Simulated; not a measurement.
# Cs2InHgCl6: bonding charge in real space, part 2 of 2

Aim: see in Cs2InHgCl6 how the density differs from that of free atoms, which states sit where, how the density follows a moved atom and how the functional moves the density. The geometry is as listed and is not relaxed.

DFT PBEsol, scalar-relativistic, plane waves, PAW. The steps go on from the part before.

### Step 6. The same cell with r2SCAN

The input, input.yaml:

```yaml
crystal:
  lattice:
    - [0.0, 5.45946, 5.45946]
    - [5.45946, 0.0, 5.45946]
    - [5.45946, 5.45946, 0.0]
  atoms:
    - { symbol: Cs, position: [0.75, 0.75, 0.75] }
    - { symbol: Cs, position: [0.25, 0.25, 0.25] }
    - { symbol: In, position: [0.0, 0.0, 0.0] }
    - { symbol: Hg, position: [0.5, 0.5, 0.5] }
    - { symbol: Cl, position: [0.763139, 0.236861, 0.236861] }
    - { symbol: Cl, position: [0.236861, 0.236861, 0.763139] }
    - { symbol: Cl, position: [0.236861, 0.763139, 0.763139] }
    - { symbol: Cl, position: [0.236861, 0.763139, 0.236861] }
    - { symbol: Cl, position: [0.763139, 0.236861, 0.763139] }
    - { symbol: Cl, position: [0.763139, 0.763139, 0.236861] }
basis:
  ecutwfc: 500
  fft_grid_basis: typed
kpoints:
  mp_grid: { grid: [4, 4, 4] }
hamiltonian:
  xc: r2scan
  pseudopotentials: { kind: paw }
scf:
  occupations: { method: gaussian, width: 0.05 }
output:
  forces: true
  stress: true
  eigenvalues: true
  bader: true
  write_density: true
  volumetric_format: npy
```

Started as:

```sh
dft run input.yaml --threads 2 --pin off --max-ram 4096MiB --backend cpu --events-out ev --progress --plain --runs-dir out
```

Output:

```text
Warning: RAYON_NUM_THREADS=2 ignored (pool sized by the plan → 2); use --threads N
Engine: dft, aarch64-unknown-linux-gnu
Pseudopotentials: kind: paw
Pseudopotential: Cs, paw, valence charge 9, recommended cutoff 500 eV (meta_gga), Cs.paw
Pseudopotential: In, paw, valence charge 13, recommended cutoff 500 eV (meta_gga), In.paw
Pseudopotential: Hg, paw, valence charge 20, recommended cutoff 500 eV (meta_gga), Hg.paw
Pseudopotential: Cl, paw, valence charge 7, recommended cutoff 500 eV (meta_gga), Cl.paw
Functional definition: r2SCAN
  parameter k0 = 0.174
  parameter k1 = 0.065
  parameter a1 = 4.9479
  exchange = r2scan_x(k0 = k0, k1 = k1, a1 = a1)
  correlation = r2scan_c
Crystal: 10 atoms, lattice volume = 325.446 Å³
Basis set: ecut = 500 eV, 8363 PW (Γ), exchange–correlation on 240×240×240 points (64 copies of the dense FFT grid, shifted against one another)
Bands: 57, of which v1, the nominal top of the filled ones, is band 47 counted from 1 (46 counted from 0)
Symmetry: 48 space group operations
Space group: Fm-3m (ITA 225), of the structure as read, at distance tolerance 6.9e-5 Å
k-points: 8 of 64
Non-local potential: Cs, projectors of the file, l = 0: 3, l = 1: 2, l = 2: 2, l = 3: 2
Non-local potential: In, projectors of the file, l = 0: 2, l = 1: 2, l = 2: 2, l = 3: 2
Non-local potential: Hg, projectors of the file, l = 0: 3, l = 1: 2, l = 2: 2, l = 3: 1
Non-local potential: Cl, projectors of the file, l = 0: 2, l = 1: 2, l = 2: 2
PAW form: soft (Blöchl's): semilocal exchange-correlation on the pseudo side does not see the compensation charge
PAW frozen core: Cs, regenerated for the run's functional (the file was generated under x = pbe(κ = 0.804, μ = 0.2195149727645171), c = pbe(β = 0.06672455060314922))
PAW frozen core: In, regenerated for the run's functional (the file was generated under x = pbe(κ = 0.804, μ = 0.2195149727645171), c = pbe(β = 0.06672455060314922))
PAW frozen core: Hg, regenerated for the run's functional (the file was generated under x = pbe(κ = 0.804, μ = 0.2195149727645171), c = pbe(β = 0.06672455060314922))
PAW frozen core: Cl, regenerated for the run's functional (the file was generated under x = pbe(κ = 0.804, μ = 0.2195149727645171), c = pbe(β = 0.06672455060314922))
PAW one-centre angular grid: Cs, 302 points (default); XC on 160 Gauss nodes
PAW one-centre angular grid: In, 590 points (default); XC on 289 of its mesh's 2783 points in the sphere
PAW one-centre angular grid: Hg, 590 points (default); XC on 160 Gauss nodes
PAW one-centre angular grid: Cl, 302 points (default); XC on 160 Gauss nodes
Initial density: superposition of atomic densities (neutral atoms: chi_scale 0, normalization atom), corrected by the library's trained network
Initial wavefunctions: pseudopotential atomic-orbital guess
Functional: x = r2scan, c = r2scan; τ floored in thin density (d = 2e-4 eV/Å³)
SCF iter   1: F=—  HF=-37328.593543 eV  |F-HF|=—  |Δ(HF+E_count)|=         —  Δρ=5.14e-3  dr2=5.54e-2  dr2_τ=2.79e-2  ethr=1.77e-3  ⟨swp⟩=9.8  Hψ=2099  notcnv=0  defer=6
preconditioner: auto → LDOS  [insulator: Δε(μ)=0.241 eV  Ē_g=12.942 eV  σ=0.050 eV  W_gap=0.96  n_scr=58 (ndim 8)  ℏωp=18.5 eV  f_vac=0.059  D(μ)=1.89/eV (n_scr^D=8)  ε∞_Penn≈3.0  β→1.0]
SCF iter   2: F=—  HF=-37328.643925 eV  |F-HF|=—  |Δ(HF+E_count)|=   5.04e-2  Δρ=2.35e-3  dr2=2.00e-2  dr2_τ=1.53e-3  ethr=5.96e-5  ⟨swp⟩=3.1  Hψ=972  notcnv=0  defer=34
SCF iter   3: F=—  HF=-37328.636076 eV  |F-HF|=—  |Δ(HF+E_count)|=   7.85e-3  Δρ=4.43e-4  dr2=5.56e-4  dr2_τ=4.43e-5  ethr=2.15e-5  ⟨swp⟩=2.5  Hψ=823  notcnv=0  defer=10
automatic band count: iteration 3 solves 54 bands in place of 57: the levels show a gap, and the empty bands left out lie too high to hold charge; the band table lists the bands solved (type scf.n_extra_bands for more)
SCF iter   4: F=—  HF=-37328.636071 eV  |F-HF|=—  |Δ(HF+E_count)|=   4.39e-6  Δρ=1.59e-4  dr2=9.68e-5  dr2_τ=8.13e-6  ethr=5.98e-7  ⟨swp⟩=2.0  Hψ=787  notcnv=0  defer=10
SCF iter   5: F=—  HF=-37328.636283 eV  |F-HF|=—  |Δ(HF+E_count)|=   2.12e-4  Δρ=4.32e-5  dr2=1.46e-5  dr2_τ=2.83e-7  ethr=1.04e-7  ⟨swp⟩=2.0  Hψ=611  notcnv=0  defer=10
SCF iter   6: F=—  HF=-37328.636281 eV  |F-HF|=—  |Δ(HF+E_count)|=   2.11e-6  Δρ=2.72e-5  dr2=3.34e-6  dr2_τ=1.24e-7  ethr=1.57e-8  ⟨swp⟩=2.0  Hψ=695  notcnv=0  defer=10
SCF iter   7: F=—  HF=-37328.636280 eV  |F-HF|=—  |Δ(HF+E_count)|=   9.21e-7  Δρ=6.93e-6  dr2=1.70e-7  dr2_τ=1.19e-8  ethr=3.59e-9  ⟨swp⟩=2.0  Hψ=731  notcnv=0  defer=10
SCF iter   8: F=-37328.636280 eV  HF=-37328.636280 eV  |F-HF|=3.14e-9  |Δ(HF+E_count)|=   2.12e-8  Δρ=1.46e-6  dr2=4.36e-9  dr2_τ=5.79e-10  ethr=1.08e-10  ⟨swp⟩=9.4  Hψ=1892  notcnv=0
SCF 1 converged in 8 iterations: F = -37328.636280 eV  dr2 = 4.36e-9
SCF converged after 8 iterations
Free energy (F): -37328.636280 eV
Harris-Foulkes:  -37328.636280 eV  (|F-HF|=3.14e-9)
Internal energy: -37328.633918 eV  (E = F + TS)
E sigma→0 (E₀):  -37328.635099 eV
Entropy (-TS):   -0.002362 eV (-0.236 meV/atom)
Fermi energy:    4.509128 eV
--- Per-component energies (eV) ---
  E_band       = -938.327984
  E_kinetic    = 2092.538129
  E_local      = -7935.156173  (includes V_loc(G=0)·N_el)
  E_nonlocal   = 675.048602
  E_hartree    = 3206.770807
  E_xc         = -1355.538838
  E_vxc        = -1475.360962  (∫ρ·V_xc dr)
  E_paw        = -28346.480484  (= ΣΔE_a)
  E_vpaw       = -792.119167  (= ΣTr[D̂ρ^β])
  E_aug_tail   = 0.000619  (compensation charges beyond the density's cutoff)
  E_vtau       = 83.178403  (kinetic-family band-sum trace: ∫τ·v_τ [+ j·A + Jᵃ·Aᵃ] dr)
  E_ewald      = -5665.914515
  E_core_change = 0.097936  (= ΣΔE_core)
  E_smearing   = -0.002362  (= −TS)
  E_closure    = 0.000000  (closes the sum)
  Σ components = -37328.636280   (vs F -37328.636280, Δ=0.00e0)
--- Forces (eV/Å), atoms counted from 1 ---
  atom   1  Cs     0.00000000     0.00000000     0.00000000
  atom   2  Cs     0.00000000     0.00000000     0.00000000
  atom   3  In     0.00000000     0.00000000     0.00000000
  atom   4  Hg     0.00000000    -0.00000000     0.00000000
  atom   5  Cl    -0.14312152    -0.00000000    -0.00000000
  atom   6  Cl    -0.00000000     0.00000000    -0.14312152
  atom   7  Cl     0.14312152     0.00000000     0.00000000
  atom   8  Cl     0.00000000    -0.14312152    -0.00000000
  atom   9  Cl    -0.00000000     0.14312152    -0.00000000
  atom  10  Cl     0.00000000     0.00000000     0.14312152
  max |Σ_I F_I| component: 2.83e-17 eV/Å
--- Stress (GPa, compression-positive) ---
       -1.242374      -0.000000      -0.000000
       -0.000000      -1.242374       0.000000
       -0.000000      -0.000000      -1.242374
  P = ⅓ Tr σ = -1.2424 GPa (-12.424 kbar)
--- Band table (eV; the first three rows and the last of 8) ---
  k-point 0: bands = ["-112.0955", "-59.9702", "-59.9702", "-59.9702", "-17.5020", "-17.4922", "-11.9498", "-11.9498", "-11.8075", "-11.3761", "-11.3761", "-11.3761", "-11.0044", "-11.0044", "-11.0044", "-10.3245", "-10.3245", "-4.0577", "-4.0577", "-4.0577", "-3.9732", "-3.9732", "-3.9732", "-2.9195", "-2.2440", "-2.2440", "-2.0149", "-2.0149", "-2.0149", "-0.4994", "-0.4994", "-0.4994", "0.8194", "0.8194", "0.8194", "1.3631", "1.3631", "1.3631", "1.5432", "1.5432", "1.5432", "1.8711", "1.8711", "1.8825", "1.8825", "1.8825", "2.4644", "8.0879", "8.3252", "8.3252", "8.3252", "8.4797", "8.9873", "8.9873"]
  k-point 1: bands = ["-112.0955", "-59.9702", "-59.9702", "-59.9702", "-17.5003", "-17.4933", "-11.9540", "-11.9540", "-11.7737", "-11.4247", "-11.3683", "-11.3683", "-11.0044", "-11.0044", "-11.0043", "-10.3298", "-10.3298", "-4.0333", "-4.0333", "-4.0021", "-3.9727", "-3.9727", "-3.9455", "-2.6936", "-2.3181", "-2.3181", "-2.0230", "-2.0158", "-2.0158", "-0.9405", "-0.1847", "-0.1847", "0.7267", "0.8257", "0.8257", "1.1236", "1.2919", "1.2919", "1.4224", "1.4290", "1.4290", "1.6242", "1.6242", "1.8121", "1.8122", "1.8122", "3.3497", "6.8356", "8.8740", "8.9122", "8.9122", "9.3424", "9.3424", "9.3525"]
  k-point 2: bands = ["-112.0955", "-59.9702", "-59.9702", "-59.9702", "-17.4965", "-17.4965", "-11.9582", "-11.9582", "-11.7271", "-11.4860", "-11.3606", "-11.3606", "-11.0044", "-11.0044", "-11.0043", "-10.3353", "-10.3353", "-3.9910", "-3.9910", "-3.9898", "-3.9898", "-3.9332", "-3.9282", "-2.3824", "-2.3824", "-2.3176", "-2.0348", "-2.0167", "-2.0167", "-1.4923", "0.4069", "0.4069", "0.6244", "0.7038", "0.7038", "0.8933", "0.9252", "0.9252", "1.2239", "1.2239", "1.5187", "1.6601", "1.6601", "1.7026", "1.7026", "1.7047", "4.3327", "5.7756", "9.5379", "9.7181", "9.7181", "9.7742", "10.0562", "10.0562"]
  k-point 7: bands = ["-112.0955", "-59.9702", "-59.9702", "-59.9702", "-17.4963", "-17.4963", "-11.9888", "-11.9549", "-11.7184", "-11.4047", "-11.3810", "-11.3810", "-11.0043", "-11.0043", "-11.0043", "-10.3789", "-10.3308", "-3.9703", "-3.9680", "-3.9680", "-3.9658", "-3.9302", "-3.9293", "-2.8471", "-2.3488", "-2.0266", "-2.0266", "-2.0172", "-1.3969", "-1.0731", "-0.3567", "-0.3567", "0.6487", "0.6487", "0.7205", "0.9805", "0.9973", "1.1605", "1.1605", "1.3209", "1.3209", "1.4801", "1.5355", "1.5962", "1.7052", "1.7052", "4.8964", "6.3908", "9.5548", "9.5548", "10.3023", "10.3023", "10.4101", "10.4241"]
--- Bader charges: 10 sites ---
  site symbol  charge [e]  shift [e]
     0     Cs      0.9015     0.0000
     1     Cs      0.9015     0.0000
     2     In      1.6275     0.0029
     3     Hg      0.6176     0.0000
     4     Cl     -0.6747     0.0005
     5     Cl     -0.6747     0.0005
     6     Cl     -0.6747     0.0005
     7     Cl     -0.6747     0.0005
     8     Cl     -0.6747     0.0005
     9     Cl     -0.6747     0.0005
  estimated error of the sums over rays = 3.6e-4 e
```

Wall time 63 s (2 threads of Arm Neoverse N1, shared host); peak memory 1.6 GiB.

Density with r2SCAN less that of the base run, valid outside the PAW spheres.

The difference in a lattice plane of the grid's cell (edges 7.72 and 7.72 Å, at 0.237 of the third edge), which holds Cs and Cl.

Values in 10⁻³ e/Å³, 12 rows by 12 columns:
```
 -3.60   4.45   6.11   2.51  -0.36  -0.61  -0.55   1.74   5.67   5.37  -2.31  -5.71
 -3.65   9.81   1.66   2.62   4.84  -0.53  -0.77   3.41   7.07  -4.13  12.53  -2.31
 -2.89   3.41   4.63 -59.66  11.35   1.08  -1.86  -0.04  11.04 -51.20  -4.13   5.37
 -0.56  -0.95   4.46   7.42  11.52   2.74  -2.81  -2.75   1  11.04   7.07   5.67
 -0.58  -0.98  -0.69   1.38   3.48   0.53  -2.69  -2.57  -2.75  -0.04   3.41   1.74
 -1.28  -0.75  -0.62  -1.28  -0.65  -0.64  -1.70  -2.69  -2.81  -1.86  -0.77  -0.55
 -0.58   1.62   3.13   2.05  -0.35  -0.62  -0.64   0.53   2.74   1.08  -0.53  -0.61
 -0.70   2.88  -8.44 -11.50   3.44  -0.35  -0.65   3.48  11.52  11.35   4.84  -0.36
 -1.24   1.23  -5.48 -14.69 -11.50   2.05  -1.28   1.38   7.42 -59.66   2.62   2.51
 -0.43  -0.83   2.76  -5.48  -8.44   3.13  -0.62  -0.69   4.46   4.63   1.66   6.11
 -0.85  -1.01  -0.83   1.23   2.88   1.62  -0.75  -0.98  -0.95   3.41   9.81   4.45
 -3.26  -0.85  -0.43  -1.24  -0.70  -0.58  -1.28  -0.58  -0.56  -2.89  -3.65  -3.60
```
Columns run along the first of these edges and rows up along the second, over one cell in 12 and 12 even steps from the bottom left corner. Atoms in the plane (fractional): Cs at (0.25, 0.25), Cl at (0.76, 0.24), Cl at (0.24, 0.76), Cl at (0.76, 0.76).

**How does the change of level move the electrons?**

- r2SCAN has more density at the edge of the Cl core regions (up to 0.02 e/Å³) and less at the edge of the In core regions (by 0.02 e/Å³).
- Bader charges are Cs +0.89, In +1.46, Hg +0.55 and Cl −0.63 e with PBEsol and Cs +0.90, In +1.63, Hg +0.62 and Cl −0.68 e with r2SCAN.

### Step 7. Results

The summary covers parts 1 to 2.

| quantity | value |
| --- | --- |
| gap on the mesh | none (metal) |
| pressure | -1.8 GPa |
| Bader charges | Cs +0.89, In +1.46, Hg +0.55, Cl -0.63 e |
| the states at the Fermi level | Hg 6s (50 %) and Cl 3p (35 %) |
| stiffness against the shift of Cl7 | 1.4 eV/Å² |
| with r2SCAN | gap none (metal), -1.2 GPa, 63 s against 61 s |

In words: Cl–In (2.59 Å): Δρ is +0.04 e/Å³ at the midpoint. Cl–Hg (2.87 Å): Δρ is +0.005 e/Å³ at the midpoint, so little bond charge builds up halfway. r2SCAN has more density at the edge of the Cl core regions (up to 0.02 e/Å³) and less at the edge of the In core regions (by 0.02 e/Å³). The runs treat Hg without spin-orbit coupling. Spin polarisation is off in the runs that give these values; a magnetic solution could lie lower.
